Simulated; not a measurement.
# Mg(vinyl)2 (C4H6Mg): a spread of methods and bases

How do the results and run time of Mg(vinyl)2 (C4H6Mg) respond when the settings are drawn wide?

Computed with an electronic-structure code, Gaussian basis. Level: the settings change from run to run.

## 1. The molecule

An earlier PBE0-D4/def2-SVP relaxation fixed the geometry.

11 atoms, charge 0, spin multiplicity 1.

Atoms are counted from 1 here; the program's logs count them from 0.

Bond lengths: Mg1–C2 2.083 Å, Mg1–C7 2.082 Å, C2–C3 1.345 Å, C2–H4 1.102 Å, C3–H5 1.100 Å, C3–H6 1.101 Å, C7–C8 1.345 Å, C7–H9 1.102 Å, C8–H10 1.100 Å, C8–H11 1.101 Å. Angles: C2–Mg1–C7 179.7°, Mg1–C2–C3 122.2°, Mg1–C2–H4 123.5°, C3–C2–H4 114.3°, C2–C3–H5 122.9°, C2–C3–H6 123.1°, H5–C3–H6 113.9°, Mg1–C7–C8 122.1°, Mg1–C7–H9 123.6°, C8–C7–H9 114.3°, C7–C8–H10 122.9°, C7–C8–H11 123.2°, H10–C8–H11 113.9°.

## 2. rPW86-PBE/def2-mTZVP

Set apart from the defaults: atoms shaken by 0.08 Å, D3(BJ) dispersion.

in.yaml

```yaml
crystal:
  periodic: [false, false, false]
  atoms:
    - {symbol: Mg, position_ang: [-0.225537, 0.086450, -0.078867]}
    - {symbol: C, position_ang: [-0.371091, 0.036650, 2.078700]}
    - {symbol: C, position_ang: [0.460375, -0.852335, 2.982940]}
    - {symbol: H, position_ang: [-0.800385, 0.867322, 2.642135]}
    - {symbol: H, position_ang: [1.006958, -1.735409, 2.356247]}
    - {symbol: H, position_ang: [0.457133, -0.877547, 3.977350]}
    - {symbol: C, position_ang: [0.175918, -0.110343, -2.039140]}
    - {symbol: C, position_ang: [-0.259092, 1.015962, -2.847421]}
    - {symbol: H, position_ang: [0.415431, -0.930143, -2.738505]}
    - {symbol: H, position_ang: [-0.586606, 1.859485, -2.346756]}
    - {symbol: H, position_ang: [-0.187685, 1.014069, -3.995203]}
basis:
  gaussian: {orbitals: def2-mTZVP}
hamiltonian: {xc: {name: rPW86-PBE}, dispersion: d3bj}
scf: {omitted_lower_state_checks: [starts]}
```

On the command line:

```bash
> dft run in.yaml --threads 4 --pin off --events-out ev --progress --plain --max-ram 3916MiB
```

What it wrote:

```text
Functional definition: rPW86-PBE
  name "rPW86-PBE"
  cite "Murray, Lee & Langreth, J. Chem. Theory Comput. 5, 2754 (2009) doi:10.1021/ct900365q"
  cite "Perdew, Burke & Ernzerhof, Phys. Rev. Lett. 77, 3865 (1996) doi:10.1103/PhysRevLett.77.3865"
  parent pbe
  exchange = rpw86_x
  correlation = pbe_c
these checks for a lower state are left out or cut short: starts
1185 factors; their error is unknown
mean field evaluation 1: about -9685.2535 eV, gradient 8.4e1 eV
mean field evaluation 2: about -9638.1809 eV, gradient 1.4e2 eV
mean field evaluation 4: about -9701.0591 eV, gradient 3.4e1 eV
mean field evaluation 8: about -9704.3124 eV, gradient 4.2e-1 eV
mean field evaluation 16: about -9704.2466 eV, gradient 2.4e-4 eV
mean field -9704.24656301 eV, -356.6244834162 hartree, gradient 1.4e-5 eV, S^2 0.000000; 0 other end points of the search recorded, 0 dependent functions left out
reference -9704.24669375 eV, -356.6244882208 hartree; 21, 21 occupied and 87, 87 virtual orbitals, 1185 factors
Total energy: -9704.44552651 eV, -356.6317951899 hartree
Checks for a lower state left out: starts
```

Wall time 2.9 s (4 threads of AMD EPYC 7R43, shared host).

## 3. wB97X/6-31G*

Options: high accuracy.

in.yaml

```yaml
crystal:
  periodic: [false, false, false]
  atoms:
    - {symbol: Mg, position_ang: [-0.085592, -0.051362, -0.007208]}
    - {symbol: C, position_ang: [-0.237480, -0.004771, 2.069387]}
    - {symbol: C, position_ang: [0.397233, -0.892362, 2.855404]}
    - {symbol: H, position_ang: [-0.839605, 0.737578, 2.618619]}
    - {symbol: H, position_ang: [1.036202, -1.693832, 2.456696]}
    - {symbol: H, position_ang: [0.324784, -0.883480, 3.953555]}
    - {symbol: C, position_ang: [0.072393, -0.089688, -2.083112]}
    - {symbol: C, position_ang: [-0.265877, 0.965910, -2.844582]}
    - {symbol: H, position_ang: [0.431219, -0.962768, -2.652313]}
    - {symbol: H, position_ang: [-0.640606, 1.910416, -2.423755]}
    - {symbol: H, position_ang: [-0.192672, 0.964359, -3.942680]}
basis:
  gaussian: {orbitals: "6-31G*"}
hamiltonian: {xc: {name: wB97X}}
accuracy: high
output: {forces: true}
```

Same command.

What it wrote:

```text
Functional definition: wB97X
  name "wB97X"
  cite "Chai & Head-Gordon, J. Chem. Phys. 128, 084106 (2008) doi:10.1063/1.2834918"
  cite "Becke, J. Chem. Phys. 107, 8554 (1997) doi:10.1063/1.475007"
  parameter omega = 0.3/bohr
  parameter cx = 0.157706
  parameter cx1 = 0.726479
  parameter cx2 = 1.04760
  parameter cx3 = -5.70635
  parameter cx4 = 13.2794
  parameter css1 = -4.33879
  parameter css2 = 18.2308
  parameter css3 = -31.7430
  parameter css4 = 17.2901
  parameter cos1 = 2.37031
  parameter cos2 = -11.3995
  parameter cos3 = 6.58405
  parameter cos4 = -3.78132
  # The coefficients of nought are those of the uniform gas.
  exchange = spin_sum(e_x_unif_sr(omega)*poly(b97_u_x, 1 - cx, cx1, cx2, cx3, cx4)) + cx*exact_x_sr(omega)
      + exact_x_lr(omega)
  correlation = spin_sum(e_c_pw_same_spin*poly(b97_u_same, 1, css1, css2, css3, css4))
      + integral(e_c_pw_opposite_spin*poly(b97_u_opposite, 1, cos1, cos2, cos3, cos4))
2085 factors; integrals over basis functions are off by at most 3.1e-8 eV
446 factors; integrals over basis functions are off by at most 1.7e-9 eV
mean field evaluation 1: about -9682.1556 eV, gradient 3.8e1 eV
mean field evaluation 2: about -9684.3503 eV, gradient 2.6e1 eV
mean field evaluation 4: about -9686.0340 eV, gradient 1.4e0 eV
mean field evaluation 8: about -9686.1492 eV, gradient 1.5e-2 eV
mean field evaluation 16: about -9686.1492 eV, gradient 2.4e-5 eV
mean field -9686.14923977 eV, -355.9594190540 hartree, gradient 6.4e-8 eV, S^2 0.000000; 0 other end points of the search recorded, 0 dependent functions left out
the calculation of the forces begins
reference -9686.14923541 eV, -355.9594188934 hartree; 21, 21 occupied and 70, 70 virtual orbitals, 2085 factors
Total energy: -9686.14923541 eV, -355.9594188934 hartree
Atom 0 at    -0.085592    -0.051362    -0.007208 Å, force     0.001776    -0.000052     0.003551 eV/Å
Atom 1 at    -0.237480    -0.004771     2.069387 Å, force    -0.011134     0.007223     0.129047 eV/Å
Atom 2 at     0.397233    -0.892362     2.855404 Å, force    -0.008399     0.006745     0.035707 eV/Å
Atom 3 at    -0.839605     0.737578     2.618619 Å, force     0.135719    -0.175520    -0.069419 eV/Å
Atom 4 at     1.036202    -1.693832     2.456696 Å, force    -0.141647     0.180505     0.086530 eV/Å
Atom 5 at     0.324784    -0.883480     3.953555 Å, force     0.022560    -0.008238    -0.246166 eV/Å
Atom 6 at     0.072393    -0.089688    -2.083112 Å, force     0.009381    -0.003918    -0.131197 eV/Å
Atom 7 at    -0.265877     0.965910    -2.844582 Å, force     0.008443    -0.006134    -0.035208 eV/Å
Atom 8 at     0.431219    -0.962768    -2.652313 Å, force    -0.081133     0.202069     0.073761 eV/Å
Atom 9 at    -0.640606     1.910416    -2.423755 Å, force     0.083740    -0.210093    -0.091544 eV/Å
Atom 10 at    -0.192672     0.964359    -3.942680 Å, force    -0.019305     0.007412     0.244936 eV/Å
Dipole moment:    -0.009493    -0.006278    -0.001111 e Å
```

It took 15 s on 4 threads of AMD EPYC 7R43, shared host; peak memory 0.6 GiB.

Largest force 0.247 eV/Å, dipole 0.05 D.

## 4. HSE06/6-31G*

This run has coordinates scaled by 1.05, high accuracy.

in.yaml

```yaml
crystal:
  periodic: [false, false, false]
  atoms:
    - {symbol: Mg, position_ang: [-0.089872, -0.053930, -0.007568]}
    - {symbol: C, position_ang: [-0.249354, -0.005010, 2.172856]}
    - {symbol: C, position_ang: [0.417095, -0.936980, 2.998175]}
    - {symbol: H, position_ang: [-0.881585, 0.774457, 2.749550]}
    - {symbol: H, position_ang: [1.088012, -1.778524, 2.579530]}
    - {symbol: H, position_ang: [0.341023, -0.927654, 4.151233]}
    - {symbol: C, position_ang: [0.076013, -0.094172, -2.187268]}
    - {symbol: C, position_ang: [-0.279171, 1.014205, -2.986812]}
    - {symbol: H, position_ang: [0.452780, -1.010906, -2.784928]}
    - {symbol: H, position_ang: [-0.672636, 2.005937, -2.544943]}
    - {symbol: H, position_ang: [-0.202306, 1.012577, -4.139814]}
basis:
  gaussian: {orbitals: "6-31G*"}
hamiltonian: {xc: {name: HSE06}}
accuracy: high
```

Launched as before.

What it wrote:

```text
Functional definition: HSE06
  name "HSE06"
  cite "Heyd, Scuseria & Ernzerhof, J. Chem. Phys. 118, 8207 (2003) doi:10.1063/1.1564060"
  cite "Krukau, Vydrov, Izmaylov & Scuseria, J. Chem. Phys. 125, 224106 (2006) doi:10.1063/1.2404663"
  cite "Heyd & Scuseria, J. Chem. Phys. 120, 7274 (2004) doi:10.1063/1.1668634"
  cite "Ernzerhof & Perdew, J. Chem. Phys. 109, 3313 (1998) doi:10.1063/1.476928"
  cite "Perdew, Burke & Ernzerhof, Phys. Rev. Lett. 77, 3865 (1996) doi:10.1103/PhysRevLett.77.3865"
  parent pbe
  parameter a = 0.25
  parameter omega = 0.11/bohr
  # The whole range is PBE's own exchange, as in plane waves. The composition of these papers is wPBEh.
  exchange = pbe_x - a*pbe_x_sr(omega) + a*exact_x_sr(omega)
  correlation = pbe_c
2078 factors; integrals over basis functions are off by at most 3.3e-8 eV
127 factors; integrals over basis functions are off by at most 1.9e-9 eV
mean field evaluation 1: about -9669.5149 eV, gradient 5.5e1 eV
mean field evaluation 2: about -9660.1532 eV, gradient 7.6e1 eV
mean field evaluation 4: about -9678.0085 eV, gradient 1.4e0 eV
mean field evaluation 8: about -9678.1678 eV, gradient 3.4e-2 eV
mean field evaluation 16: about -9678.1678 eV, gradient 8.6e-6 eV
mean field -9678.16778406 eV, -355.6661059665 hartree, gradient 7.6e-8 eV, S^2 0.000000; 0 other end points of the search recorded, 0 dependent functions left out
reference -9678.16778889 eV, -355.6661061441 hartree; 21, 21 occupied and 70, 70 virtual orbitals, 2078 factors
Total energy: -9678.16778889 eV, -355.6661061441 hartree
```

Run time: 3.6 s. Hardware: 4 threads of AMD EPYC 7R43, shared host.

## 5. r2SCAN0/6-31G*

in.yaml

```yaml
crystal:
  periodic: [false, false, false]
  atoms:
    - {symbol: Mg, position_ang: [-0.085592, -0.051362, -0.007208]}
    - {symbol: C, position_ang: [-0.237480, -0.004771, 2.069387]}
    - {symbol: C, position_ang: [0.397233, -0.892362, 2.855404]}
    - {symbol: H, position_ang: [-0.839605, 0.737578, 2.618619]}
    - {symbol: H, position_ang: [1.036202, -1.693832, 2.456696]}
    - {symbol: H, position_ang: [0.324784, -0.883480, 3.953555]}
    - {symbol: C, position_ang: [0.072393, -0.089688, -2.083112]}
    - {symbol: C, position_ang: [-0.265877, 0.965910, -2.844582]}
    - {symbol: H, position_ang: [0.431219, -0.962768, -2.652313]}
    - {symbol: H, position_ang: [-0.640606, 1.910416, -2.423755]}
    - {symbol: H, position_ang: [-0.192672, 0.964359, -3.942680]}
basis:
  gaussian: {orbitals: "6-31G*"}
hamiltonian: {xc: {name: r2SCAN0}}
output: {forces: true}
```

Same command.

What it wrote:

```text
Functional definition: r2SCAN0
  name "r2SCAN0"
  cite "Bursch, Neugebauer, Ehlert & Grimme, J. Chem. Phys. 156, 134105 (2022) doi:10.1063/5.0086040"
  cite "Furness, Kaplan, Ning, Perdew & Sun, J. Phys. Chem. Lett. 11, 8208 (2020) doi:10.1021/acs.jpclett.0c02405"
  cite "Furness, Kaplan, Ning, Perdew & Sun, J. Phys. Chem. Lett. 11, 9248 (2020) doi:10.1021/acs.jpclett.0c03077"
  parent r2scan
  parameter a = 0.25
  parameter k0 = 0.174
  parameter k1 = 0.065
  parameter a1 = 4.9479
  exchange = (1 - a)*r2scan_x(k0 = k0, k1 = k1, a1 = a1) + a*exact_x
  correlation = r2scan_c
901 factors; integrals over basis functions are off by at most 7.7e-4 eV
mean field evaluation 1: about -9675.6014 eV, gradient 5.4e1 eV
mean field evaluation 2: about -9674.1478 eV, gradient 5.7e1 eV
mean field evaluation 4: about -9683.1389 eV, gradient 1.6e0 eV
mean field evaluation 8: about -9683.3974 eV, gradient 9.1e-2 eV
mean field evaluation 16: about -9683.3974 eV, gradient 2.0e-5 eV
mean field -9683.39742995 eV, -355.8582919081 hartree, gradient 2.0e-5 eV, S^2 0.000000; 0 other end points of the search recorded, 0 dependent functions left out
the calculation of the forces begins
reference -9683.39744239 eV, -355.8582923652 hartree; 21, 21 occupied and 70, 70 virtual orbitals, 901 factors
Total energy: -9683.39744239 eV, -355.8582923652 hartree
Atom 0 at    -0.085592    -0.051362    -0.007208 Å, force     0.002233     0.000347     0.003610 eV/Å
Atom 1 at    -0.237480    -0.004771     2.069387 Å, force    -0.020586     0.013026     0.219423 eV/Å
Atom 2 at     0.397233    -0.892362     2.855404 Å, force     0.002195    -0.007481     0.046458 eV/Å
Atom 3 at    -0.839605     0.737578     2.618619 Å, force     0.200632    -0.256411    -0.123892 eV/Å
Atom 4 at     1.036202    -1.693832     2.456696 Å, force    -0.222648     0.282134     0.136058 eV/Å
Atom 5 at     0.324784    -0.883480     3.953555 Å, force     0.037654    -0.019499    -0.359203 eV/Å
Atom 6 at     0.072393    -0.089688    -2.083112 Å, force     0.017932    -0.009983    -0.221930 eV/Å
Atom 7 at    -0.265877     0.965910    -2.844582 Å, force     0.003081     0.011058    -0.045263 eV/Å
Atom 8 at     0.431219    -0.962768    -2.652313 Å, force    -0.120175     0.297084     0.130470 eV/Å
Atom 9 at    -0.640606     1.910416    -2.423755 Å, force     0.131183    -0.329833    -0.143899 eV/Å
Atom 10 at    -0.192672     0.964359    -3.942680 Å, force    -0.031500     0.019557     0.358169 eV/Å
Dipole moment:    -0.009211    -0.006073    -0.001067 e Å
```

It took 3 s on 4 threads of AMD EPYC 7R43, shared host.

Largest force 0.384 eV/Å, dipole 0.05 D.

## 6. All runs side by side

| level | charge | multiplicity | geometry | functions | energy (eV) | time |
| --- | --- | --- | --- | --- | --- | --- |
| rPW86-PBE/def2-mTZVP | 0 | 1 | shaken | 108 | -9704.446 | 2.9 s |
| wB97X/6-31G* | 0 | 1 | relaxed | 91 | -9686.149 | 15 s |
| HSE06/6-31G* | 0 | 1 | scaled | 91 | -9678.168 | 3.6 s |
| r2SCAN0/6-31G* | 0 | 1 | relaxed | 91 | -9683.397 | 3 s |

## 7. Summary of results

| quantity | value |
| --- | --- |
| runs | 4 |
| quickest | rPW86-PBE/def2-mTZVP, 2.9 s |
| slowest | wB97X/6-31G*, 15 s |
| spread of total energies, same state and geometry | 2.8 eV |
| dipole, same state and geometry | 0.05 to 0.05 D |

In words: wB97X/6-31G* took 5 times as long as rPW86-PBE/def2-mTZVP. The jobs differ in tasks and options as well as level. At the PBE0-D4/def2-SVP geometry and in the same state, the sound runs without point charges leave forces up to 0.38 eV/Å (r2SCAN0/6-31G*).
